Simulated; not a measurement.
**Molecular dynamics of NaCaGaSi$_{2}$O$_{7}$**

input.yaml

```yaml
accuracy: low
crystal:
  lattice:
    - [5.11259, 0.0, 0.0]
    - [0.0, 7.795266, 0.0]
    - [-0.215501, 0.0, 7.814743]
  atoms:
    - { symbol: Na, position: [0.508742, 0.663652, 0.920734] }
    - { symbol: Na, position: [0.491258, 0.163652, 0.079266] }
    - { symbol: Ca, position: [0.516892, 0.340585, 0.598367] }
    - { symbol: Ca, position: [0.483108, 0.840585, 0.401633] }
    - { symbol: Ga, position: [0.997759, 0.50015, 0.248575] }
    - { symbol: Ga, position: [0.002241, 0.00015, 0.751425] }
    - { symbol: Si, position: [0.949228, 0.859251, 0.114306] }
    - { symbol: Si, position: [0.050772, 0.359251, 0.885694] }
    - { symbol: Si, position: [0.948755, 0.140904, 0.395788] }
    - { symbol: Si, position: [0.051245, 0.640904, 0.604212] }
    - { symbol: O, position: [0.260738, 0.851061, 0.128825] }
    - { symbol: O, position: [0.739262, 0.351061, 0.871175] }
    - { symbol: O, position: [0.261329, 0.140638, 0.415208] }
    - { symbol: O, position: [0.738671, 0.640638, 0.584792] }
    - { symbol: O, position: [0.2096, 0.581617, 0.429713] }
    - { symbol: O, position: [0.7904, 0.081617, 0.570287] }
    - { symbol: O, position: [0.184858, 0.409596, 0.073] }
    - { symbol: O, position: [0.815142, 0.909596, 0.927] }
    - { symbol: O, position: [0.793614, 0.682819, 0.175015] }
    - { symbol: O, position: [0.206386, 0.182819, 0.824985] }
    - { symbol: O, position: [0.806217, 0.32556, 0.347409] }
    - { symbol: O, position: [0.193783, 0.82556, 0.652591] }
    - { symbol: O, position: [0.17553, 0.504166, 0.749895] }
    - { symbol: O, position: [0.82447, 0.004166, 0.250105] }
basis:
  ecutwfc: 420.0
kpoints:
  mp_grid: { grid: [2, 1, 1] }
hamiltonian:
  xc: pbe
scf:
  occupations: { method: fermi_dirac, width: 0.05 }
  lower_state_search: "off"
md:
  timestep: 1
  n_steps: 400
  ensemble: nvt_langevin
  temperature: 700.0
  initial_velocities: maxwell_boltzmann
  seed: 2744
  friction: 0.005
```

Command:

```bash
$ dft run input.yaml --threads 1 --pin off --max-ram 3072MiB --backend cpu --events-out ev --progress --plain --runs-dir out
```

It starts from an unrelaxed structure (largest force component 0.14 eV/Å).

Output, in part (step lines):

```
md step     0: t =     0.00 fs  T =   670.8 K  F+E_penalty+E_count = -24687.41674506 eV  E_kin = 2.081086 eV  (9 SCF iters)
md step     1: t =     1.00 fs  T =   664.8 K  F+E_penalty+E_count = -24687.40158452 eV  E_kin = 2.062289 eV  (8 SCF iters)
md step     2: t =     2.00 fs  T =   640.8 K  F+E_penalty+E_count = -24687.35604053 eV  E_kin = 1.987818 eV  (8 SCF iters)
md step     3: t =     3.00 fs  T =   624.1 K  F+E_penalty+E_count = -24687.28534915 eV  E_kin = 1.936172 eV  (8 SCF iters)
md step     4: t =     4.00 fs  T =   601.3 K  F+E_penalty+E_count = -24687.19516183 eV  E_kin = 1.865495 eV  (8 SCF iters)
md step     5: t =     5.00 fs  T =   551.4 K  F+E_penalty+E_count = -24687.09336066 eV  E_kin = 1.710685 eV  (5 SCF iters)
md step     6: t =     6.00 fs  T =   540.9 K  F+E_penalty+E_count = -24686.98678707 eV  E_kin = 1.677974 eV  (5 SCF iters)
md step     7: t =     7.00 fs  T =   519.6 K  F+E_penalty+E_count = -24686.88061066 eV  E_kin = 1.611929 eV  (6 SCF iters)
[... lines left out ...]
md step   400: t =   400.00 fs  T =   951.7 K  F+E_penalty+E_count = -24684.87872935 eV  E_kin = 2.952512 eV  (9 SCF iters)
```

The steps, from the saved trajectory:

```tsv
time (fs)	T (K)	potential energy less start (eV)
0.0	671	0.000
13.0	427	0.916
26.0	231	1.529
39.0	354	1.503
52.0	431	1.323
65.0	491	1.392
78.0	345	1.746
91.0	535	1.515
104.0	606	1.598
117.0	469	2.146
130.0	584	1.762
143.0	551	1.999
156.0	607	1.920
169.0	637	1.892
182.0	629	1.929
195.0	648	1.947
208.0	600	2.083
221.0	801	1.650
234.0	735	1.915
247.0	793	2.038
260.0	741	2.258
273.0	658	2.291
286.0	683	2.153
299.0	819	1.631
312.0	807	2.156
325.0	923	2.004
338.0	754	2.400
351.0	801	2.595
364.0	848	2.817
377.0	785	2.971
390.0	541	3.700
```

All steps were run. A run of 0.4 ps of so small a system gives no equilibrium averages. Limits of this set-up: coarse k mesh, low accuracy level.

Mean squared displacements from the first frame to the last, about the centre of mass: Na 0.26 Å², Ca 0.02 Å², Ga 0.05 Å², Si 0.05 Å², O 0.13 Å².

Last frame:

```xyz
24
Lattice="5.1126 0.0000 0.0000 0.0000 7.7953 0.0000 -0.2155 0.0000 7.8147" Properties=species:S:1:pos:R:3
Na 2.191 5.337 6.670
Na 2.370 0.916 0.191
Ca 2.517 2.615 4.451
Ca 2.414 6.444 2.973
Ga 5.158 3.868 2.103
Ga -0.227 0.061 5.722
Si 4.872 6.752 0.757
Si -0.246 2.734 6.972
Si 4.823 1.010 2.997
Si 0.182 5.045 4.899
O 1.369 6.522 0.531
O 3.240 2.680 6.866
O 1.309 0.777 3.144
O 3.740 5.188 4.488
O 1.029 4.197 3.668
O 3.892 0.500 4.312
O 0.509 2.698 0.655
O 4.012 6.860 7.023
O 4.228 5.367 1.554
O 0.587 1.526 6.223
O 4.202 2.573 2.980
O 1.036 6.352 5.139
O 0.437 4.081 6.191
O 4.134 0.105 1.786
```

Run time: 10 min on 1 thread of AMD EPYC 9R45 96-Core Processor (Zen 5), with other jobs on the host, peak memory 0.68 GiB.
